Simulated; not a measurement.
**CdTe: response to strain**

CdTe is deformed so: zz strain of +1 %. What stress and forces result, by LAPW, PAW and all-electron datasets made for the crystal?

Computed with an electronic-structure code (DFT PBE, scalar-relativistic, unless a step's input says otherwise).

## (1) The starting structure

It takes space group P3_121 (No. 152, trigonal). The conventional cell has a = 4.625 Å, b = 4.625 Å, c = 10.500 Å, α = 90.00°, β = 90.00°, γ = 120.00°. Cd (site symmetry 2) has 4 Te at 2.89 to 2.91 Å as nearest neighbours. Around Te (site symmetry 2) lie 4 Cd at 2.89 to 2.91 Å.

As a file:

```
Cd Te
1.0
     4.62467    0.00000    0.00000
    -2.31233    4.00508    0.00000
     0.00000    0.00000   10.49998
Cd Te
3 3
Direct
  0.00000 0.49363 0.66667
  0.50637 0.50637 0.00000
  0.49363 0.00000 0.33333
  0.00000 0.49712 0.16667
  0.50288 0.50288 0.50000
  0.49712 0.00000 0.83333
```

Atoms are numbered in the order of the input: Cd1, Cd2, Cd3, Te4, Te5, Te6.

## (2) The deformed structure

Space group P3_121 before, P3_121 after.

## (3) Full-potential LAPW

File input.yaml:

```yaml
crystal:
  lattice:
    - [4.6246684451, 0.0, 0.0]
    - [-2.3123342226, 4.0050803575, 0.0]
    - [0.0, 0.0, 10.60497576]
  atoms:
    - { symbol: Cd, position: [0.0, 0.493627, 0.6666666667] }
    - { symbol: Cd, position: [0.506373, 0.506373, 0.0] }
    - { symbol: Cd, position: [0.493627, 0.0, 0.3333333333] }
    - { symbol: Te, position: [0.0, 0.497123, 0.1666666667] }
    - { symbol: Te, position: [0.502877, 0.502877, 0.5] }
    - { symbol: Te, position: [0.497123, 0.0, 0.8333333333] }
kpoints:
  mp_grid: { grid: [9, 9, 4] }
  band_path:
    path:
      - [0.0, 0.0, 0.0]
      - [0.5, 0.0, 0.0]
      - [0.3333333333, 0.3333333333, 0.0]
      - [0.0, 0.0, 0.0]
      - [0.0, 0.0, 0.5]
      - [0.5, 0.0, 0.5]
      - [0.3333333333, 0.3333333333, 0.5]
      - [0.0, 0.0, 0.5]
      - [0.5, 0.0, 0.5]
    npoints: 5
scf:
  occupations: { method: fermi_dirac, width: 0.03 }
hamiltonian:
  xc: pbe
  pseudopotentials: { kind: all_electron, lapw: { basis_error: 0.0005 } }
output:
  forces: true
  stress: true
  eigenvalues: true
```

Started as:

```console
> dft run input.yaml --threads 2 --pin off --max-ram 6144MiB --backend cpu --events-out ev --progress --plain --runs-dir out
```

Standard output, shortened:

```text
LAPW: plane waves up to 8.105 Å⁻¹, error target 5.0e-4 eV per atom; small_component_spin mean_spin; Cd in spheres of 1.465 Å, 20 of its electrons in bands, Dirac shells []; Te in spheres of 1.439 Å, 24 of its electrons in bands, Dirac shells []
[...]
Pseudopotentials: kind: all_electron
Pseudopotential: Cd, LAPW, valence charge 20, Koelling and Harmon's equation, gaussian nucleus
Pseudopotential: Te, LAPW, valence charge 24, Koelling and Harmon's equation, gaussian nucleus
Functional definition: PBE
[...]
Crystal: 6 atoms, lattice volume = 196.427 Å³
Basis set: ecut = 250.28085065870187 eV, 1737 PW (Γ), exchange–correlation at level 2
Bands: 80, of which v1, the nominal top of the filled ones, is band 66 counted from 1 (65 counted from 0)
Symmetry: 6 space group operations
Space group: P3121 (ITA 152), of the structure as read, at distance tolerance 5.8e-5 Å
k-points: 43 of 324 (time reversal used)
[...]
SCF iter   1: F=—  HF=-1011362.355119 eV  |F-HF|=—  |Δ(HF+E_count)|=         —  Δρ=2.08e-2  dr2=2.03e0  ethr=1.54e-3  ⟨swp⟩=2.0  Hψ=21802  notcnv=0
[...]
the basis was enlarged: its passes take 381.4 KiB over the memory plan, 2 of 2 planned eigensolver slots
[...]
SCF iter   9: F=-1011361.560876 eV  HF=-1011361.560876 eV  |F-HF|=3.38e-9  |Δ(HF+E_count)|=   3.43e-7  Δρ=2.49e-6  dr2=1.98e-8  ethr=2.28e-10  ⟨swp⟩=3.0  Hψ=10398  notcnv=0
[...]
NSCF: frozen V_eff on 41 k-points
SCF converged after 9 iterations
Free energy (F): -1011361.560876 eV
[...]
E sigma→0 (E₀):  -1011361.560618 eV
Entropy (-TS):   -0.000515 eV (-0.086 meV/atom)
Fermi energy:    9.498949 eV
[...]
--- Forces (eV/Å), atoms counted from 1 ---
  atom   1  Cd    -0.00087800     0.00152074    -0.00000000
  atom   2  Cd    -0.00087800    -0.00152074     0.00000000
  atom   3  Cd     0.00175599     0.00000000     0.00000000
  atom   4  Te    -0.00308959     0.00535133    -0.00000000
  atom   5  Te    -0.00308959    -0.00535133     0.00000000
  atom   6  Te     0.00617919     0.00000000     0.00000000
[...]
--- Stress (GPa, compression-positive) ---
       -0.462934       0.000000      -0.000000
        0.000000      -0.462934       0.000000
       -0.000000       0.000000      -0.810723
  P = ⅓ Tr σ = -0.5789 GPa (-5.789 kbar)
--- Band table (eV; the first three rows and the last of 43) ---
[...]
```

It took 4 min on 2 threads of Arm Neoverse V1, shared host; peak memory 1.1 GiB.

In short: pressure -0.58 GPa; no gap; largest force 0.006 eV/Å.

## (4) PAW on the default files

Changes to input.yaml since step 3:

```diff
@@ -14,14 +14,2 @@
   mp_grid: { grid: [9, 9, 4] }
-  band_path:
-    path:
-      - [0.0, 0.0, 0.0]
-      - [0.5, 0.0, 0.0]
-      - [0.3333333333, 0.3333333333, 0.0]
-      - [0.0, 0.0, 0.0]
-      - [0.0, 0.0, 0.5]
-      - [0.5, 0.0, 0.5]
-      - [0.3333333333, 0.3333333333, 0.5]
-      - [0.0, 0.0, 0.5]
-      - [0.5, 0.0, 0.5]
-    npoints: 5
 scf:
@@ -30,3 +18,3 @@
   xc: pbe
-  pseudopotentials: { kind: all_electron, lapw: { basis_error: 0.0005 } }
+  pseudopotentials: { kind: paw }
 output:
@@ -35 +23,2 @@
   eigenvalues: true
+  efg: { contact_densities: true }
```

Started as:

```console
> dft run input.yaml --threads 2 --pin off --max-ram 6144MiB --backend cpu --events-out ev --progress --plain --runs-dir out
```

Standard output:

```text
Cd, Te: output.efg is read without spin–orbit coupling, which moves field gradients at and beside such atoms by some per cent and up to a factor of two; PAW files take it under magnetization.noncollinear and magnetization.spin_orbit
Engine: dft
Pseudopotentials: kind: paw
Pseudopotential: Cd, paw, valence charge 20, recommended cutoff 420 eV (normal)
Pseudopotential: Te, paw, valence charge 16, recommended cutoff 420 eV (normal)
[... 1 set-up line as earlier in the session ...]
  parameter kappa = 0.804
  parameter beta = 0.06672455060314922
  exchange = pbe_x(kappa = kappa, mu = beta*pi^2/3)
  correlation = pbe_c(beta = beta)
Crystal: 6 atoms, lattice volume = 196.427 Å³
Basis set: ecut = 420 eV, 3833 PW (Γ), exchange–correlation on 64×64×144 points (8 copies of the dense FFT grid, shifted against one another)
Bands: 65, of which v1, the nominal top of the filled ones, is band 54 counted from 1 (53 counted from 0)
[... 2 set-up lines as earlier in the session ...]
k-points: 43 of 324 (time reversal used)
Non-local potential: Cd, projectors of the file, l = 0: 3, l = 1: 2, l = 2: 2, l = 3: 1
Non-local potential: Te, projectors of the file, l = 0: 2, l = 1: 2, l = 2: 2, l = 3: 2
PAW form: soft (Blöchl's): semilocal exchange-correlation on the pseudo side does not see the compensation charge
PAW one-centre angular grid: Cd, 590 points (default); XC on 64 Gauss nodes
PAW one-centre angular grid: Te, 590 points (default); XC on 64 Gauss nodes
Initial density: superposition of atomic densities (neutral atoms: chi_scale 0, normalization atom), corrected by the library's trained network
Initial wavefunctions: pseudopotential atomic-orbital guess
Functional: x = pbe(κ = 0.804, μ = 0.2195149727645171), c = pbe(β = 0.06672455060314922)
SCF iter   1: F=—  HF=-45705.367758 eV  |F-HF|=—  |Δ(HF+E_count)|=         —  Δρ=1.15e-3  dr2=4.27e-3  ethr=1.77e-3  ⟨swp⟩=7.2  Hψ=10754  notcnv=0  defer=33
preconditioner: auto → Resta (q_TF=auto, 2.469 Å⁻¹)  ε∞=4.2  [insulator: Δε(μ)=0.861 eV  Ē_g=10.909 eV  σ=0.030 eV  W_gap=0.57  n_scr=50 (ndim 8)  ℏωp=19.5 eV  f_vac=0.064  D(μ)=0.16/eV (n_scr^D=0)  ε∞_Penn≈4.2]
SCF iter   2: F=—  HF=-45705.368412 eV  |F-HF|=—  |Δ(HF+E_count)|=   6.54e-4  Δρ=7.03e-4  dr2=1.53e-3  ethr=3.95e-6  ⟨swp⟩=3.1  Hψ=5492  notcnv=0  defer=164
SCF iter   3: F=—  HF=-45705.368617 eV  |F-HF|=—  |Δ(HF+E_count)|=   2.05e-4  Δρ=2.95e-4  dr2=1.24e-4  ethr=1.42e-6  ⟨swp⟩=2.0  Hψ=3765  notcnv=0  defer=83
automatic band count: iteration 3 solves 63 bands in place of 65: the levels show a gap, and the empty bands left out lie too high to hold charge; the band table lists the bands solved (type scf.n_extra_bands for more)
SCF iter   4: F=—  HF=-45705.368592 eV  |F-HF|=—  |Δ(HF+E_count)|=   2.47e-5  Δρ=9.42e-5  dr2=1.81e-5  ethr=1.15e-7  ⟨swp⟩=2.0  Hψ=4489  notcnv=0  defer=83
SCF iter   5: F=—  HF=-45705.368688 eV  |F-HF|=—  |Δ(HF+E_count)|=   9.59e-5  Δρ=3.21e-5  dr2=2.57e-6  ethr=1.67e-8  ⟨swp⟩=2.0  Hψ=3765  notcnv=0  defer=83
SCF iter   6: F=—  HF=-45705.368690 eV  |F-HF|=—  |Δ(HF+E_count)|=   1.63e-6  Δρ=7.89e-6  dr2=1.66e-7  ethr=2.38e-9  ⟨swp⟩=2.0  Hψ=3765  notcnv=0  defer=83
SCF iter   7: F=-45705.368690 eV  HF=-45705.368690 eV  |F-HF|=1.44e-8  |Δ(HF+E_count)|=   1.14e-7  Δρ=4.23e-6  dr2=4.90e-8  ethr=9.26e-11  ⟨swp⟩=10.1  Hψ=10693  notcnv=0
SCF 1 converged in 7 iterations: F = -45705.368690 eV  dr2 = 4.90e-8
SCF converged after 7 iterations
Free energy (F): -45705.368690 eV
Harris-Foulkes:  -45705.368690 eV  (|F-HF|=1.44e-8)
Internal energy: -45705.368174 eV  (E = F + TS)
E sigma→0 (E₀):  -45705.368432 eV
Entropy (-TS):   -0.000516 eV (-0.086 meV/atom)
Fermi energy:    8.081784 eV
--- Per-component energies (eV) ---
  E_band       = -2312.910172
  E_kinetic    = 2052.941081
  E_local      = -15302.237649  (includes V_loc(G=0)·N_el)
  E_nonlocal   = -830.184498
  E_hartree    = 7751.975422
  E_xc         = -900.801374
  E_vxc        = -974.215084  (∫ρ·V_xc dr)
  E_paw        = -26238.302232  (= ΣΔE_a)
  E_vpaw       = -2763.173888  (= ΣTr[D̂ρ^β])
  E_aug_tail   = -0.000478  (compensation charges beyond the density's cutoff)
  E_ewald      = -12238.758445
  E_smearing   = -0.000516  (= −TS)
  E_closure    = 0.000000  (closes the sum)
  Σ components = -45705.368690   (vs F -45705.368690, Δ=0.00e0)
--- Forces (eV/Å), atoms counted from 1 ---
  atom   1  Cd    -0.00088784     0.00153779     0.00000000
  atom   2  Cd    -0.00088784    -0.00153779    -0.00000000
  atom   3  Cd     0.00177568     0.00000000     0.00000000
  atom   4  Te    -0.00311796     0.00540047     0.00000000
  atom   5  Te    -0.00311796    -0.00540047    -0.00000000
  atom   6  Te     0.00623593     0.00000000     0.00000000
  max |Σ_I F_I| component: 5.20e-18 eV/Å
--- Stress (GPa, compression-positive) ---
       -0.472305       0.000000      -0.000000
        0.000000      -0.472305       0.000000
       -0.000000      -0.000000      -0.822616
  P = ⅓ Tr σ = -0.5891 GPa (-5.891 kbar)
--- PAW observables at the nuclei: V_zz in 10²¹ V/m², potentials from the cell's mean, atoms counted from 1 ---
  atom   1  Cd V_zz =    +6.952448   η = 0.4586   by run symmetry: allowed
            electrostatic potential = -7704.844479 V   contact ρ = 1035921.465627 e/Å³
  atom   2  Cd V_zz =    +6.952448   η = 0.4586   by run symmetry: allowed
            electrostatic potential = -7704.844479 V   contact ρ = 1035921.465627 e/Å³
  atom   3  Cd V_zz =    +6.952448   η = 0.4586   by run symmetry: allowed
            electrostatic potential = -7704.844479 V   contact ρ = 1035921.465634 e/Å³
  atom   4  Te V_zz =   -14.310120   η = 0.5411   by run symmetry: allowed
            electrostatic potential = -8646.990321 V   contact ρ = 1468727.771883 e/Å³
  atom   5  Te V_zz =   -14.310120   η = 0.5411   by run symmetry: allowed
            electrostatic potential = -8646.990321 V   contact ρ = 1468727.771883 e/Å³
  atom   6  Te V_zz =   -14.310120   η = 0.5411   by run symmetry: allowed
            electrostatic potential = -8646.990321 V   contact ρ = 1468727.771892 e/Å³
--- Band table (eV; the first three rows and the last of 43) ---
  k-point 0: bands = ["-94.1893", "-94.1893", "-94.1893", "-55.2647", "-55.2647", "-55.2646", "-55.2464", "-55.2464", "-55.2464", "-55.2444", "-55.2444", "-55.2444", "-28.0766", "-28.0766", "-28.0755", "-28.0707", "-28.0707", "-28.0707", "-28.0357", "-28.0357", "-28.0355", "-28.0187", "-28.0181", "-28.0181", "-28.0102", "-28.0096", "-28.0096", "-3.1461", "-2.5805", "-2.5805", "-0.3237", "-0.3237", "-0.1953", "-0.1794", "-0.1794", "-0.1408", "-0.1317", "-0.1072", "-0.1072", "-0.0992", "-0.0900", "-0.0900", "-0.0416", "0.0506", "0.0506", "4.2562", "4.2562", "6.3499", "7.5425", "7.5425", "7.5717", "7.5717", "7.7238", "7.9748", "8.0456", "10.5443", "10.5443", "12.1194", "12.1194", "12.9378", "12.9378", "14.0850", "14.3118"]
  k-point 1: bands = ["-94.1893", "-94.1893", "-94.1893", "-55.2647", "-55.2647", "-55.2646", "-55.2465", "-55.2464", "-55.2464", "-55.2444", "-55.2444", "-55.2444", "-28.0769", "-28.0763", "-28.0756", "-28.0707", "-28.0707", "-28.0707", "-28.0357", "-28.0356", "-28.0355", "-28.0187", "-28.0183", "-28.0180", "-28.0102", "-28.0098", "-28.0094", "-3.1008", "-2.7848", "-2.4187", "-0.3644", "-0.2659", "-0.1932", "-0.1923", "-0.1749", "-0.1586", "-0.1293", "-0.1150", "-0.1077", "-0.1016", "-0.1009", "-0.0691", "-0.0365", "0.0069", "0.1066", "3.6920", "5.0608", "6.4427", "7.0086", "7.1026", "7.5520", "7.6017", "7.7053", "7.9209", "8.9399", "10.2546", "10.6810", "11.7108", "12.7373", "12.7384", "13.4668", "13.5779", "14.0298"]
  k-point 2: bands = ["-94.1893", "-94.1893", "-94.1893", "-55.2647", "-55.2646", "-55.2646", "-55.2465", "-55.2464", "-55.2464", "-55.2444", "-55.2444", "-55.2444", "-28.0770", "-28.0759", "-28.0759", "-28.0707", "-28.0707", "-28.0707", "-28.0358", "-28.0356", "-28.0356", "-28.0185", "-28.0185", "-28.0179", "-28.0100", "-28.0100", "-28.0093", "-2.9724", "-2.9724", "-2.3565", "-0.3789", "-0.2051", "-0.2051", "-0.1984", "-0.1850", "-0.1850", "-0.1231", "-0.1231", "-0.1063", "-0.1063", "-0.0996", "-0.0615", "-0.0206", "-0.0206", "0.1360", "3.4840", "6.0039", "6.0039", "6.7090", "6.7090", "7.5496", "7.6547", "7.6547", "8.0707", "9.7174", "9.7174", "10.7273", "11.5618", "12.9011", "13.0106", "13.4893", "13.4893", "14.1650"]
  k-point 42: bands = ["-94.1893", "-94.1893", "-94.1893", "-55.2647", "-55.2647", "-55.2647", "-55.2464", "-55.2464", "-55.2464", "-55.2444", "-55.2444", "-55.2444", "-28.0768", "-28.0768", "-28.0758", "-28.0704", "-28.0704", "-28.0703", "-28.0353", "-28.0353", "-28.0353", "-28.0187", "-28.0183", "-28.0183", "-28.0097", "-28.0094", "-28.0094", "-2.4997", "-2.4997", "-2.4886", "-0.3105", "-0.1681", "-0.1681", "-0.1501", "-0.1501", "-0.1500", "-0.1254", "-0.0831", "-0.0831", "-0.0611", "-0.0611", "-0.0495", "0.1739", "0.3480", "0.3480", "3.5130", "4.4794", "4.4794", "5.5806", "5.5806", "5.7349", "5.7349", "6.6494", "7.4625", "10.4719", "10.4719", "10.7349", "11.9598", "12.4996", "12.4996", "13.1168", "14.2063", "14.3619"]
```

It took 24 s on 2 threads of Arm Neoverse V1, shared host; peak memory 0.68 GiB.

Result: pressure -0.59 GPa; no gap; largest force 0.006 eV/Å; Vzz Cd1 6.95 (η = 0.46), Te4 -14.31 (η = 0.54) (10²¹ V/m²).

(Part 1 of 2 ends here.)
